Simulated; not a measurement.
# TePb (Fm-3m): breakdown of dispersion, smearing and cutoff terms

A script is to give a breakdown of dispersion, smearing and cutoff terms; the system is TePb (Fm-3m).

Program: an electronic-structure code through its Python package. The levels of theory stand in the script. These are calculated values, not measurements.

## Step 1: The structure

Symmetry: Fm-3m, No. 225, cubic system. Conventional cell: a = 6.462 Å, b = 6.462 Å, c = 6.462 Å, α = 90.00°, β = 90.00°, γ = 90.00°. Around Te (site symmetry m-3m) lie 6 Pb at 3.23 Å. Around Pb (site symmetry m-3m) lie 6 Te at 3.23 Å.

The script holds or builds the structure itself.

## Step 2: Script

Contents of terms_tepb.py:

```python
# -*- coding: utf-8 -*-
"""Dispersion, smearing and cutoff parts of the energy of TePb."""

from dataclasses import dataclass
import logging
import sys

import dft as az

logging.basicConfig(stream=sys.stdout, format="[%(levelname)s] %(message)s")
log = logging.getLogger("run")
log.setLevel(logging.INFO)


@dataclass(frozen=True)
class RunConfig:
    k_density: float = 2.8
    filling: str = "fixed"
    mixing_beta: float = 0.4


cfg = RunConfig()


def main():
    lattice = az.Lattice.of(
        (0.0, 3.231, 3.231),
        (3.231, 0.0, 3.231),
        (3.231, 3.231, 0.0),
    )
    sites = [
        ("Te", (0.5, 0.5, 0.5)),
        ("Pb", (0.0, 0.0, 0.0)),
    ]
    structure = az.Crystal(lattice=lattice)
    for symbol, position in sites:
        structure = structure.atom(symbol, position)

    calculation = structure.calculation()
    calculation = calculation.kpoints(density=cfg.k_density)
    calculation = calculation.occupations(cfg.filling)
    calculation = calculation.mixing("broyden", ndim=12, beta=cfg.mixing_beta)
    calculation = calculation.eigensolver("auto", full_accuracy=True)
    calculation = calculation.scf(lower_state_search="off")
    with_term = calculation.functional("pbesol", dispersion="d3bj").basis(420).cutoff_correction(670).run(threads=1, backend="cpu").report
    without = calculation.functional("pbesol").basis(420).run(threads=1, backend="cpu").report
    finer = calculation.functional("pbesol").basis(670).run(threads=1, backend="cpu").report
    removed = az.free_energy_without(with_term, az.EnergyTerm.DISPERSION)
    log.info(f"dispersion term            {with_term['components']['e_disp']:.5f} eV")
    log.info(f"F less dispersion          {removed:.5f} eV, run without it {without['free_energy_ev']:.5f} eV")
    log.info(f"F less smearing term       {az.free_energy_without(without, az.EnergyTerm.SMEARING):.5f} eV")
    log.info(f"estimated gain to 670 eV   {with_term['cutoff_correction']['energy_ev']:.5f} eV, found {finer['free_energy_ev'] - without['free_energy_ev']:.5f} eV")


if __name__ == "__main__":
    main()
```

## Step 3: What the engine is handed

The engine receives this input (first run):

```yaml
crystal:
  lattice:
    - [0.0, 3.231, 3.231]
    - [3.231, 0.0, 3.231]
    - [3.231, 3.231, 0.0]
  atoms:
    - { symbol: Te, position: [0.5, 0.5, 0.5] }
    - { symbol: Pb, position: [0.0, 0.0, 0.0] }
basis:
  ecutwfc: 420.0
kpoints:
  mp_grid:
    kspacing: 0.35714285714285715
hamiltonian:
  xc: pbesol
  dispersion: d3bj
scf:
  lower_state_search: "off"
  mixing:
    algorithm: broyden
    beta: 0.4
    ndim: 12
  occupations:
    method: fixed
  eigensolver:
    kind: auto
    full_accuracy: true
output:
  cutoff_correction: 670.0
```

## Step 4: Running it

Run with:

```bash
python terms_tepb.py
```

The log of the run:

```text
[INFO] dispersion term            -0.80749 eV
[INFO] F less dispersion          -18657.19112 eV, run without it -18657.19112 eV
[INFO] F less smearing term       -18657.19112 eV
[INFO] estimated gain to 670 eV   -0.00177 eV, found -0.00177 eV
```

Wall time 6.8 s (1 thread of Arm Neoverse V1, shared host); peak memory 0.4 GiB.

## Step 5: Inputs of later runs

The engine's inputs for the other runs:

Run 2, against run 1:

```diff
@@ -16 +15,0 @@
-  dispersion: d3bj
@@ -28,2 +26,0 @@
-output:
-  cutoff_correction: 670.0
```

Run 3, against run 1:

```diff
@@ -10 +10 @@
-  ecutwfc: 420.0
+  ecutwfc: 670.0
@@ -16 +15,0 @@
-  dispersion: d3bj
@@ -28,2 +26,0 @@
-output:
-  cutoff_correction: 670.0
```

## Step 6: The engine's runs

The 3 runs, in the order started:

```tsv
run	cutoff (eV)	dispersion	energy (eV/atom)	gap on the mesh (eV)	SCF cycles	CPU time (s)
1	420	d3bj	-9328.9993	1.14	5	1.7
2	420	not set	-9328.5956	1.14	5	1.1
3	670	not set	-9328.5964	1.14	5	2.8
```

## Step 7: What came out

| quantity | value |
| --- | --- |
| dispersion term | -0.80749 eV |
| runs compared | 3 |

What this shows: All 3 runs converged. Reading the output:
- Spin-orbit coupling, which matters for elements this heavy, is left out.
